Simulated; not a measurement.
# BaZn: stiffness from strained cells, part 2 of 4

How stiff is the crystal, and how unevenly? Runs: cell and atoms relaxed (PAW); reference run (PAW); cell relaxed at 10 GPa (PAW); at 10 GPa (PAW); strain amplitude 0.0002 (PAW).

DFT r²SCAN.

**3. Reference run, PAW**

input.yaml reads:

```yaml
crystal:
  lattice:
    - [4.0805442709, 0.0, 0.0]
    - [0.0, 4.0805442709, 0.0]
    - [0.0, 0.0, 4.0805442709]
  atoms:
    - { symbol: Ba, position: [0.0, 0.0, 0.0] }
    - { symbol: Zn, position: [0.5, 0.5, 0.5] }
kpoints:
  mp_grid: { grid: [10, 10, 10] }
scf:
  occupations: { method: fermi_dirac, width: 0.1 }
hamiltonian:
  xc: r2scan
  pseudopotentials: { kind: paw }
elastic:
  mode: relaxed_ion
  stencil: two_point
  amplitude: 0.005
```

Launch:

```
> dft run input.yaml --threads 1 --pin off --max-ram 2560MiB --backend cpu --events-out ev --progress --plain --runs-dir out
```

Standard output:

```text
Engine: dft
Pseudopotentials: kind: paw
Pseudopotential: Ba, paw, valence charge 10, recommended cutoff 500 eV (meta_gga), Ba.paw
Pseudopotential: Zn, paw, valence charge 12, recommended cutoff 500 eV (meta_gga), Zn.paw
Functional definition: r2SCAN
  parameter k0 = 0.174
  parameter k1 = 0.065
  parameter a1 = 4.9479
  exchange = r2scan_x(k0 = k0, k1 = k1, a1 = a1)
  correlation = r2scan_c
Crystal: 2 atoms, lattice volume = 67.944 Å³
Basis set: ecut = 500 eV, 1743 PW (Γ), exchange–correlation on 120×120×120 points (64 copies of the dense FFT grid, shifted against one another)
Bands: 15, of which v1, the nominal top of the filled ones, is band 11 counted from 1 (10 counted from 0)
Symmetry: 48 space group operations
Space group: Pm-3m (ITA 221), of the structure as read, at distance tolerance 4.1e-5 Å
k-points: 56 of 1000
Non-local potential: Ba, projectors of the file, l = 0: 3, l = 1: 2, l = 2: 2, l = 3: 2
Non-local potential: Zn, projectors of the file, l = 0: 2, l = 1: 2, l = 2: 3, l = 3: 1
PAW form: soft (Blöchl's): semilocal exchange-correlation on the pseudo side does not see the compensation charge
PAW frozen core: Ba, regenerated for the run's functional (the file was generated under x = pbe(κ = 0.804, μ = 0.2195149727645171), c = pbe(β = 0.06672455060314922))
PAW frozen core: Zn, regenerated for the run's functional (the file was generated under x = pbe(κ = 0.804, μ = 0.2195149727645171), c = pbe(β = 0.06672455060314922))
PAW one-centre angular grid: Ba, 302 points (default); XC on 160 Gauss nodes
PAW one-centre angular grid: Zn, 590 points (default); XC on 261 of its mesh's 2673 points in the sphere
Initial density: superposition of atomic densities (neutral atoms: chi_scale 0, normalization atom), corrected by the library's trained network
Initial wavefunctions: pseudopotential atomic-orbital guess
Functional: x = r2scan, c = r2scan; τ floored in thin density (d = 2e-4 eV/Å³)
SCF iter   1: F=—  HF=-9290.425674 eV  |F-HF|=—  |Δ(HF+E_count)|=         —  Δρ=1.13e-2  dr2=6.42e-2  dr2_τ=1.88e-3  ethr=1.77e-3  ⟨swp⟩=7.3  Hψ=5681  notcnv=0
preconditioner: auto → Kerker (q_TF=auto, 2.261 Å⁻¹)  [metal: Δε(μ)=0.077 eV  Ē_g=10.833 eV  σ=0.100 eV  W_gap=0.19  n_scr=18 (ndim 8)  ℏωp=20.1 eV  f_vac=0.000  D(μ)=1.55/eV (n_scr^D=6)]
SCF iter   2: F=—  HF=-9290.479557 eV  |F-HF|=—  |Δ(HF+E_count)|=   5.39e-2  Δρ=2.90e-3  dr2=8.66e-3  dr2_τ=3.12e-4  ethr=2.92e-4  ⟨swp⟩=2.1  Hψ=1911  notcnv=0
SCF iter   3: F=—  HF=-9290.475492 eV  |F-HF|=—  |Δ(HF+E_count)|=   4.07e-3  Δρ=2.12e-3  dr2=7.05e-3  dr2_τ=7.78e-5  ethr=3.94e-5  ⟨swp⟩=2.0  Hψ=1178  notcnv=0
SCF iter   4: F=—  HF=-9290.473962 eV  |F-HF|=—  |Δ(HF+E_count)|=   1.53e-3  Δρ=7.24e-4  dr2=1.13e-3  dr2_τ=9.98e-6  ethr=3.21e-5  ⟨swp⟩=2.9  Hψ=1440  notcnv=0
SCF iter   5: F=—  HF=-9290.473801 eV  |F-HF|=—  |Δ(HF+E_count)|=   1.61e-4  Δρ=2.16e-4  dr2=5.55e-5  dr2_τ=1.76e-7  ethr=5.14e-6  ⟨swp⟩=2.6  Hψ=1770  notcnv=0
SCF iter   6: F=—  HF=-9290.473802 eV  |F-HF|=—  |Δ(HF+E_count)|=   7.40e-7  Δρ=5.70e-5  dr2=1.24e-6  dr2_τ=2.21e-8  ethr=2.52e-7  ⟨swp⟩=2.0  Hψ=1515  notcnv=0
SCF iter   7: F=—  HF=-9290.473803 eV  |F-HF|=—  |Δ(HF+E_count)|=   9.21e-7  Δρ=8.70e-6  dr2=4.43e-8  dr2_τ=4.29e-9  ethr=5.65e-9  ⟨swp⟩=2.9  Hψ=1513  notcnv=0
SCF iter   8: F=—  HF=-9290.473803 eV  |F-HF|=—  |Δ(HF+E_count)|=   6.24e-8  Δρ=2.59e-6  dr2=6.83e-9  dr2_τ=4.44e-11  ethr=2.01e-10  ⟨swp⟩=2.1  Hψ=1427  notcnv=0
SCF iter   9: F=—  HF=-9290.473803 eV  |F-HF|=—  |Δ(HF+E_count)|=   6.06e-9  Δρ=4.64e-7  dr2=1.53e-10  dr2_τ=1.05e-11  ethr=3.11e-11  ⟨swp⟩=2.0  Hψ=1432  notcnv=0
SCF iter  10: F=—  HF=-9290.473803 eV  |F-HF|=—  |Δ(HF+E_count)|=  2.24e-10  Δρ=6.02e-8  dr2=2.32e-12  dr2_τ=4.63e-14  ethr=6.93e-13 (applied; sched 1.00e-12)  ⟨swp⟩=2.0  Hψ=1455  notcnv=0
SCF iter  11: F=—  HF=-9290.473803 eV  |F-HF|=—  |Δ(HF+E_count)|=  3.64e-12  Δρ=1.59e-8  dr2=1.70e-13  dr2_τ=4.64e-15  ethr=1.05e-14 (applied; sched 1.00e-12)  ⟨swp⟩=2.0  Hψ=1488  notcnv=0
SCF iter  12: F=-9290.473803 eV  HF=-9290.473803 eV  |F-HF|=3.64e-12  |Δ(HF+E_count)|=  9.09e-12  Δρ=3.49e-9  dr2=9.61e-15  dr2_τ=1.86e-16  ethr=1.00e-12  ⟨swp⟩=4.3  Hψ=2963  notcnv=0
SCF 1 converged in 12 iterations: F = -9290.473803 eV  dr2 = 9.61e-15
Initial density: handed on by an earlier stage of this run
Initial wavefunctions: those handed on with the density
iter 1 solved again at ethr=1.00e-12 eV; its pass at ethr=3.10e-3 eV (dr2=1.45e-14 eV) is discarded
SCF iter   1: F=—  HF=-9290.473803 eV  |F-HF|=—  |Δ(HF+E_count)|=         —  Δρ=3.48e-9  dr2=9.46e-15  dr2_τ=1.91e-16  ethr=1.00e-12  ⟨swp⟩=2.0  Hψ=5894  notcnv=0
preconditioner: auto → Kerker (q_TF=auto, 2.261 Å⁻¹)  [metal: Δε(μ)=0.068 eV  Ē_g=10.622 eV  σ=0.100 eV  W_gap=0.17  n_scr=18 (ndim 8)  ℏωp=20.1 eV  f_vac=0.000  D(μ)=1.59/eV (n_scr^D=6)]
SCF iter   2: F=-9290.473803 eV  HF=-9290.473803 eV  |F-HF|=1.82e-12  |Δ(HF+E_count)|=  7.28e-12  Δρ=3.45e-9  dr2=1.00e-14  dr2_τ=7.71e-17  ethr=1.00e-12  ⟨swp⟩=4.8  Hψ=3151  notcnv=0
SCF 2 converged in 2 iterations: F = -9290.473803 eV  dr2 = 1.00e-14
Crystal: 2 atoms, lattice volume = 67.605 Å³
Symmetry: 16 space group operations
k-points: 126 of 1000
iter 1 solved again at ethr=3.87e-7 eV; its pass at ethr=3.10e-3 eV (dr2=8.51e-5 eV) is discarded
SCF iter   1: F=—  HF=-9290.472850 eV  |F-HF|=—  |Δ(HF+E_count)|=         —  Δρ=3.42e-4  dr2=8.04e-5  dr2_τ=9.90e-5  ethr=3.87e-7  ⟨swp⟩=3.0  Hψ=14794  notcnv=0
preconditioner: auto → Kerker (q_TF=auto, 2.263 Å⁻¹)  [metal: Δε(μ)=0.062 eV  Ē_g=10.622 eV  σ=0.100 eV  W_gap=0.15  n_scr=18 (ndim 8)  ℏωp=20.2 eV  f_vac=0.000  D(μ)=1.58/eV (n_scr^D=6)]
SCF iter   2: F=—  HF=-9290.473533 eV  |F-HF|=—  |Δ(HF+E_count)|=   6.83e-4  Δρ=1.33e-4  dr2=2.46e-5  dr2_τ=2.89e-7  ethr=3.65e-7  ⟨swp⟩=2.0  Hψ=3347  notcnv=0
SCF iter   3: F=—  HF=-9290.473528 eV  |F-HF|=—  |Δ(HF+E_count)|=   4.67e-6  Δρ=9.63e-5  dr2=1.41e-5  dr2_τ=6.26e-8  ethr=1.12e-7  ⟨swp⟩=2.0  Hψ=2515  notcnv=0
SCF iter   4: F=—  HF=-9290.473525 eV  |F-HF|=—  |Δ(HF+E_count)|=   2.67e-6  Δρ=4.76e-5  dr2=9.25e-7  dr2_τ=2.22e-8  ethr=6.43e-8  ⟨swp⟩=2.0  Hψ=2783  notcnv=0
SCF iter   5: F=—  HF=-9290.473525 eV  |F-HF|=—  |Δ(HF+E_count)|=   2.02e-7  Δρ=1.06e-5  dr2=1.53e-7  dr2_τ=2.26e-9  ethr=4.21e-9  ⟨swp⟩=2.0  Hψ=2862  notcnv=0
SCF iter   6: F=—  HF=-9290.473525 eV  |F-HF|=—  |Δ(HF+E_count)|=   4.68e-9  Δρ=2.85e-6  dr2=1.25e-8  dr2_τ=7.12e-11  ethr=6.96e-10  ⟨swp⟩=2.3  Hψ=2702  notcnv=0
SCF iter   7: F=—  HF=-9290.473525 eV  |F-HF|=—  |Δ(HF+E_count)|=   3.20e-9  Δρ=1.12e-6  dr2=6.91e-10  dr2_τ=2.45e-11  ethr=5.70e-11  ⟨swp⟩=2.0  Hψ=3124  notcnv=0
SCF iter   8: F=—  HF=-9290.473525 eV  |F-HF|=—  |Δ(HF+E_count)|=   1.08e-9  Δρ=3.01e-7  dr2=8.75e-11  dr2_τ=1.70e-12  ethr=3.14e-12  ⟨swp⟩=2.0  Hψ=3328  notcnv=0
SCF iter   9: F=—  HF=-9290.473525 eV  |F-HF|=—  |Δ(HF+E_count)|=  4.91e-11  Δρ=1.08e-7  dr2=1.64e-11  dr2_τ=1.52e-13  ethr=3.98e-13 (applied; sched 1.00e-12)  ⟨swp⟩=2.2  Hψ=2463  notcnv=0
SCF iter  10: F=—  HF=-9290.473525 eV  |F-HF|=—  |Δ(HF+E_count)|=  3.64e-12  Δρ=2.41e-8  dr2=4.20e-13  dr2_τ=1.37e-14  ethr=7.46e-14 (applied; sched 1.00e-12)  ⟨swp⟩=2.6  Hψ=3395  notcnv=0
SCF iter  11: F=-9290.473525 eV  HF=-9290.473525 eV  |F-HF|=5.46e-12  |Δ(HF+E_count)|=  5.46e-12  Δρ=5.68e-9  dr2=2.70e-14  dr2_τ=3.17e-16  ethr=1.00e-12  ⟨swp⟩=4.8  Hψ=6866  notcnv=0
SCF 3 converged in 11 iterations: F = -9290.473525 eV  dr2 = 2.70e-14
Crystal: 2 atoms, lattice volume = 68.284 Å³
iter 1 solved again at ethr=3.72e-10 eV; its pass at ethr=3.10e-3 eV (dr2=8.18e-8 eV) is discarded
SCF iter   1: F=—  HF=-9290.473558 eV  |F-HF|=—  |Δ(HF+E_count)|=         —  Δρ=7.02e-5  dr2=8.71e-8  dr2_τ=2.08e-8  ethr=3.72e-10  ⟨swp⟩=2.1  Hψ=13982  notcnv=0
preconditioner: auto → Kerker (q_TF=auto, 2.259 Å⁻¹)  [metal: Δε(μ)=0.065 eV  Ē_g=10.614 eV  σ=0.100 eV  W_gap=0.16  n_scr=18 (ndim 8)  ℏωp=20.1 eV  f_vac=0.000  D(μ)=1.59/eV (n_scr^D=6)]
SCF iter   2: F=—  HF=-9290.473615 eV  |F-HF|=—  |Δ(HF+E_count)|=   5.69e-5  Δρ=3.54e-5  dr2=2.24e-8  dr2_τ=3.91e-7  ethr=3.72e-10  ⟨swp⟩=2.0  Hψ=3386  notcnv=0
SCF iter   3: F=—  HF=-9290.473635 eV  |F-HF|=—  |Δ(HF+E_count)|=   2.07e-5  Δρ=2.28e-6  dr2=2.30e-9  dr2_τ=1.17e-9  ethr=1.02e-10  ⟨swp⟩=2.0  Hψ=3386  notcnv=0
SCF iter   4: F=—  HF=-9290.473636 eV  |F-HF|=—  |Δ(HF+E_count)|=   6.63e-8  Δρ=1.27e-6  dr2=7.88e-10  dr2_τ=4.26e-11  ethr=1.04e-11  ⟨swp⟩=2.0  Hψ=3383  notcnv=0
SCF iter   5: F=—  HF=-9290.473636 eV  |F-HF|=—  |Δ(HF+E_count)|=  2.42e-10  Δρ=6.58e-7  dr2=2.59e-10  dr2_τ=3.68e-11  ethr=3.58e-12  ⟨swp⟩=2.0  Hψ=2921  notcnv=0
SCF iter   6: F=—  HF=-9290.473636 eV  |F-HF|=—  |Δ(HF+E_count)|=   1.64e-9  Δρ=1.83e-7  dr2=3.14e-11  dr2_τ=1.99e-12  ethr=1.18e-12  ⟨swp⟩=2.0  Hψ=2995  notcnv=0
SCF iter   7: F=—  HF=-9290.473636 eV  |F-HF|=—  |Δ(HF+E_count)|=  1.13e-10  Δρ=5.06e-8  dr2=1.69e-12  dr2_τ=6.52e-14  ethr=1.43e-13 (applied; sched 1.00e-12)  ⟨swp⟩=2.0  Hψ=3188  notcnv=0
SCF iter   8: F=-9290.473636 eV  HF=-9290.473636 eV  |F-HF|=3.64e-12  |Δ(HF+E_count)|=  1.09e-11  Δρ=7.95e-9  dr2=8.95e-14  dr2_τ=1.36e-15  ethr=1.00e-12  ⟨swp⟩=3.2  Hψ=8553  notcnv=0
SCF 4 converged in 8 iterations: F = -9290.473636 eV  dr2 = 8.95e-14
Symmetry: 8 space group operations
k-points: 186 of 1000
iter 1 solved again at ethr=2.41e-8 eV; its pass at ethr=3.10e-3 eV (dr2=5.31e-6 eV) is discarded
SCF iter   1: F=—  HF=-9290.473472 eV  |F-HF|=—  |Δ(HF+E_count)|=         —  Δρ=1.03e-4  dr2=7.65e-6  dr2_τ=3.20e-5  ethr=2.41e-8  ⟨swp⟩=3.0  Hψ=22592  notcnv=0
preconditioner: auto → Kerker (q_TF=auto, 2.261 Å⁻¹)  [metal: Δε(μ)=0.062 eV  Ē_g=10.622 eV  σ=0.100 eV  W_gap=0.15  n_scr=18 (ndim 8)  ℏωp=20.1 eV  f_vac=0.000  D(μ)=1.59/eV (n_scr^D=6)]
SCF iter   2: F=—  HF=-9290.473704 eV  |F-HF|=—  |Δ(HF+E_count)|=   2.32e-4  Δρ=6.04e-5  dr2=2.40e-6  dr2_τ=1.26e-7  ethr=2.41e-8  ⟨swp⟩=2.5  Hψ=5098  notcnv=0
SCF iter   3: F=—  HF=-9290.473708 eV  |F-HF|=—  |Δ(HF+E_count)|=   3.59e-6  Δρ=4.00e-5  dr2=1.14e-6  dr2_τ=2.28e-8  ethr=1.09e-8  ⟨swp⟩=1.0  Hψ=2790  notcnv=0
SCF iter   4: F=—  HF=-9290.473709 eV  |F-HF|=—  |Δ(HF+E_count)|=   1.30e-6  Δρ=6.05e-6  dr2=2.37e-8  dr2_τ=9.87e-10  ethr=5.18e-9  ⟨swp⟩=2.1  Hψ=4607  notcnv=0
SCF iter   5: F=—  HF=-9290.473709 eV  |F-HF|=—  |Δ(HF+E_count)|=   8.17e-8  Δρ=5.06e-6  dr2=1.33e-8  dr2_τ=9.51e-11  ethr=1.08e-10  ⟨swp⟩=2.0  Hψ=4114  notcnv=0
SCF iter   6: F=—  HF=-9290.473709 eV  |F-HF|=—  |Δ(HF+E_count)|=   4.55e-9  Δρ=1.81e-6  dr2=3.24e-9  dr2_τ=4.40e-11  ethr=6.06e-11  ⟨swp⟩=2.0  Hψ=3914  notcnv=0
SCF iter   7: F=—  HF=-9290.473709 eV  |F-HF|=—  |Δ(HF+E_count)|=   3.80e-9  Δρ=1.10e-6  dr2=1.31e-9  dr2_τ=1.07e-11  ethr=1.47e-11  ⟨swp⟩=2.0  Hψ=3206  notcnv=0
SCF iter   8: F=—  HF=-9290.473709 eV  |F-HF|=—  |Δ(HF+E_count)|=  8.28e-10  Δρ=6.57e-7  dr2=4.79e-10  dr2_τ=2.59e-12  ethr=5.96e-12  ⟨swp⟩=2.0  Hψ=3110  notcnv=0
SCF iter   9: F=—  HF=-9290.473709 eV  |F-HF|=—  |Δ(HF+E_count)|=  1.31e-10  Δρ=4.10e-7  dr2=1.86e-10  dr2_τ=9.34e-13  ethr=2.18e-12  ⟨swp⟩=1.0  Hψ=2790  notcnv=0
SCF iter  10: F=-9290.473709 eV  HF=-9290.473709 eV  |F-HF|=5.46e-12  |Δ(HF+E_count)|=  6.91e-11  Δρ=1.21e-8  dr2=5.62e-14  dr2_τ=2.16e-15  ethr=1.00e-12  ⟨swp⟩=4.9  Hψ=14641  notcnv=0
SCF 5 converged in 10 iterations: F = -9290.473709 eV  dr2 = 5.62e-14
iter 1 solved again at ethr=1.61e-10 eV; its pass at ethr=3.10e-3 eV (dr2=3.54e-8 eV) is discarded
SCF iter   1: F=—  HF=-9290.473666 eV  |F-HF|=—  |Δ(HF+E_count)|=         —  Δρ=5.31e-5  dr2=3.56e-8  dr2_τ=1.74e-9  ethr=1.61e-10  ⟨swp⟩=2.2  Hψ=20735  notcnv=0
preconditioner: auto → Kerker (q_TF=auto, 2.261 Å⁻¹)  [metal: Δε(μ)=0.059 eV  Ē_g=10.622 eV  σ=0.100 eV  W_gap=0.15  n_scr=18 (ndim 8)  ℏωp=20.1 eV  f_vac=0.000  D(μ)=1.59/eV (n_scr^D=6)]
SCF iter   2: F=—  HF=-9290.473698 eV  |F-HF|=—  |Δ(HF+E_count)|=   3.17e-5  Δρ=2.68e-5  dr2=9.37e-9  dr2_τ=1.96e-7  ethr=1.61e-10  ⟨swp⟩=2.0  Hψ=5001  notcnv=0
SCF iter   3: F=—  HF=-9290.473709 eV  |F-HF|=—  |Δ(HF+E_count)|=   1.18e-5  Δρ=8.53e-7  dr2=5.03e-10  dr2_τ=4.71e-11  ethr=4.26e-11  ⟨swp⟩=2.0  Hψ=5001  notcnv=0
SCF iter   4: F=—  HF=-9290.473709 eV  |F-HF|=—  |Δ(HF+E_count)|=   3.13e-9  Δρ=5.25e-7  dr2=2.32e-10  dr2_τ=4.67e-12  ethr=2.29e-12  ⟨swp⟩=2.0  Hψ=4576  notcnv=0
SCF iter   5: F=—  HF=-9290.473709 eV  |F-HF|=—  |Δ(HF+E_count)|=  3.51e-10  Δρ=2.23e-7  dr2=6.60e-11  dr2_τ=1.75e-12  ethr=1.05e-12  ⟨swp⟩=2.0  Hψ=4581  notcnv=0
SCF iter   6: F=—  HF=-9290.473709 eV  |F-HF|=—  |Δ(HF+E_count)|=  1.06e-10  Δρ=9.24e-8  dr2=8.08e-12  dr2_τ=2.80e-13  ethr=3.00e-13 (applied; sched 1.00e-12)  ⟨swp⟩=2.0  Hψ=4592  notcnv=0
SCF iter   7: F=—  HF=-9290.473709 eV  |F-HF|=—  |Δ(HF+E_count)|=  2.36e-11  Δρ=3.44e-8  dr2=7.50e-13  dr2_τ=4.42e-14  ethr=3.67e-14 (applied; sched 1.00e-12)  ⟨swp⟩=2.0  Hψ=4748  notcnv=0
SCF iter   8: F=-9290.473709 eV  HF=-9290.473709 eV  |F-HF|=5.46e-12  |Δ(HF+E_count)|=  3.64e-12  Δρ=8.80e-9  dr2=6.24e-14  dr2_τ=1.82e-15  ethr=1.00e-12  ⟨swp⟩=3.0  Hψ=12283  notcnv=0
SCF 6 converged in 8 iterations: F = -9290.473709 eV  dr2 = 6.24e-14
SCF converged after 2 iterations
Free energy (F): -9290.473803 eV
Harris-Foulkes:  -9290.473803 eV  (|F-HF|=1.82e-12)
Internal energy: -9290.421525 eV  (E = F + TS)
E sigma→0 (E₀):  -9290.447664 eV
Entropy (-TS):   -0.052278 eV (-26.139 meV/atom)
Fermi energy:    7.810042 eV
--- Per-component energies (eV) ---
  E_band       = -52.049554
  E_kinetic    = 297.703740
  E_local      = -2246.846102  (includes V_loc(G=0)·N_el)
  E_nonlocal   = 669.308484
  E_hartree    = 927.903856
  E_xc         = -279.875846
  E_vxc        = -199.993802  (∫ρ·V_xc dr)
  E_paw        = -7097.399706  (= ΣΔE_a)
  E_vpaw       = -438.568293  (= ΣTr[D̂ρ^β])
  E_aug_tail   = -0.000053  (compensation charges beyond the density's cutoff)
  E_vtau       = 10.538757  (kinetic-family band-sum trace: ∫τ·v_τ [+ j·A + Jᵃ·Aᵃ] dr)
  E_ewald      = -1561.103694
  E_core_change = -0.112203  (= ΣΔE_core)
  E_smearing   = -0.052278  (= −TS)
  E_closure    = -0.000000  (closes the sum)
  Σ components = -9290.473803   (vs F -9290.473803, Δ=0.00e0)
--- Forces (eV/Å), atoms counted from 1 ---
  atom   1  Ba     0.00000000     0.00000000    -0.00000000
  atom   2  Zn     0.00000000    -0.00000000    -0.00000000
  max |Σ_I F_I| component: 1.07e-29 eV/Å
--- Stress (GPa, compression-positive) ---
        0.025466       0.000000       0.000000
       -0.000000       0.025466       0.000000
        0.000000       0.000000       0.025466
  P = ⅓ Tr σ = 0.0255 GPa (0.255 kbar)
--- Band table (eV; the first three rows and the last of 56) ---
  k-point 0: bands = ["-21.4716", "-6.0548", "-6.0548", "-6.0548", "0.5506", "0.5506", "0.6250", "0.6250", "0.6250", "2.2422", "8.5848", "8.5848", "11.5841", "11.5841", "11.5841"]
  k-point 1: bands = ["-21.4673", "-6.1214", "-6.0492", "-6.0492", "0.5522", "0.5599", "0.6250", "0.6250", "0.6255", "2.3741", "8.5639", "8.6348", "11.2397", "11.2397", "11.2863"]
  k-point 2: bands = ["-21.4558", "-6.2894", "-6.0348", "-6.0348", "0.5565", "0.5839", "0.6253", "0.6253", "0.6269", "2.7441", "8.2155", "8.7762", "10.6364", "10.6364", "11.1785"]
  k-point 55: bands = ["-21.3399", "-6.4687", "-6.4687", "-6.4687", "0.6238", "0.6238", "0.6238", "0.6870", "0.6870", "5.8310", "6.5303", "6.5303", "6.5303", "13.8843", "13.8843"]
--- Elastic constants: 2 strain directions × 2 members + reference (group order 48) ---
  dense FFT box of the reference and of every strained cell: 30×30×30
  strains applied: 11, 23; error gains: componentwise 1.00 (the most a stress slope's error grows in a printed constant), spectral 1.73 (1 for all six strains in a standard setting)
  C = ∂σ_k/∂η_j (tension-positive GPa; Voigt order 11 22 33 23 13 12):
        41.912     12.917     12.917     -0.000     -0.000     -0.000
        12.917     41.912     12.917     -0.000     -0.000     -0.000
        12.917     12.917     41.912     -0.000     -0.000     -0.000
        -0.000     -0.000      0.000     17.519      0.000     -0.000
         0.000      0.000     -0.000      0.000     17.519     -0.000
        -0.000      0.000      0.000      0.000      0.000     17.519
  reference stress σ⁰ (GPa):     -0.025     -0.025     -0.025      0.000      0.000     -0.000
  C* (energy form; C + prestress term) asymmetry max|C*_kj − C*_jk| = 3.553e-15 GPa — a small one proves nothing (zero by symmetry where the batch's group is 432, −43m or m−3m); a large one is finite-difference/SCF noise where every solve meets its electron count
  moduli (Voigt/Reuss/Hill, GPa): K = 22.58/22.58/22.58   G = 16.31/16.17/16.24   E = 39.30   ν = 0.210
  mechanically stable: yes (min eigenvalue of sym C = 17.52 GPa)
  strain η (Voigt 11):  stress-route row diagonal C_11 = 41.91 GPa, energy-path curvature d²(F+E_count+ΔE)/dδ²/Ω₀ = 41.92 GPa
         δ    σ_11 (GPa)             F (eV)   n_scf  n_hpsi   n_pw
    -5.000e-3      -0.2366       -9290.4735252      11   51397   1747   relax 0 steps, max|allowed force component| 1.43e-30 eV/Å
     5.000e-3       0.1825       -9290.4736355       8   45036   1767   relax 0 steps, max|allowed force component| 2.56e-29 eV/Å
  strain η (Voigt 23):  stress-route row diagonal C_44 = 17.52 GPa, energy-path curvature d²(F+E_count+ΔE)/dδ²/Ω₀ = 17.54 GPa
         δ    σ_23 (GPa)             F (eV)   n_scf  n_hpsi   n_pw
    -5.000e-3      -0.0876       -9290.4737093      10   71636   1755   relax 0 steps, max|allowed force component| 1.30e-29 eV/Å
     5.000e-3       0.0876       -9290.4737093       8   66297   1755   relax 0 steps, max|allowed force component| 1.30e-29 eV/Å
```

Run time: 2.2 min. Hardware: 1 thread of Arm Neoverse V1, shared host; peak memory 0.63 GiB.

C in GPa (Voigt order xx, yy, zz, yz, xz, xy):

```
41.9 12.9 12.9  0.0  0.0  0.0
12.9 41.9 12.9  0.0  0.0  0.0
12.9 12.9 41.9  0.0  0.0  0.0
 0.0  0.0  0.0 17.5  0.0  0.0
 0.0  0.0  0.0  0.0 17.5  0.0
 0.0  0.0  0.0  0.0  0.0 17.5
```

**4. Cell relaxed at 10 GPa, PAW**

Edit input.yaml of step 3 so:

```diff
@@ -15,5 +15,8 @@
   pseudopotentials: { kind: paw }
-elastic:
-  mode: relaxed_ion
-  stencil: two_point
-  amplitude: 0.005
+relax:
+  f_tol: 0.002
+  max_steps: 80
+  cell: { p_target: 10 }
+output:
+  forces: true
+  stress: true
```

Launch:

```
> dft run input.yaml --threads 1 --pin off --max-ram 2560MiB --backend cpu --events-out ev --progress --plain --runs-dir out
```

Standard output, shortened:

```text
[...]
[... 4 set-up lines as earlier in the session ...]
[...]
Crystal: 2 atoms, lattice volume = 67.944 Å³
Basis set: ecut = 500 eV, 1743 PW (Γ), exchange–correlation on 120×120×120 points (64 copies of the dense FFT grid, shifted against one another)
[...]
relax step   3: F+E_penalty+E_count = -9289.93926704 eV  Δ(F+E_penalty+E_count) = +4.146e-1 eV  max|allowed force component| = 4.142e-30 eV/Å  Δτ_max = 0.0000 Å  P = +12.386 GPa  Ω = 50.240 Å³  energy of the carried Pulay correction = +1.276e-3 eV  (7 SCF iters, dr2 threshold 2.00e-7 eV, accepted)
[...]
SCF iter   3: F=—  HF=-9290.097463 eV  |F-HF|=—  |Δ(HF+E_count)|=   7.25e-4  Δρ=4.25e-4  dr2=1.36e-4  dr2_τ=1.88e-6  ethr=4.53e-6  ⟨swp⟩=2.0  Hψ=1639  notcnv=0
```

(Part 2 of 4 ends here.)
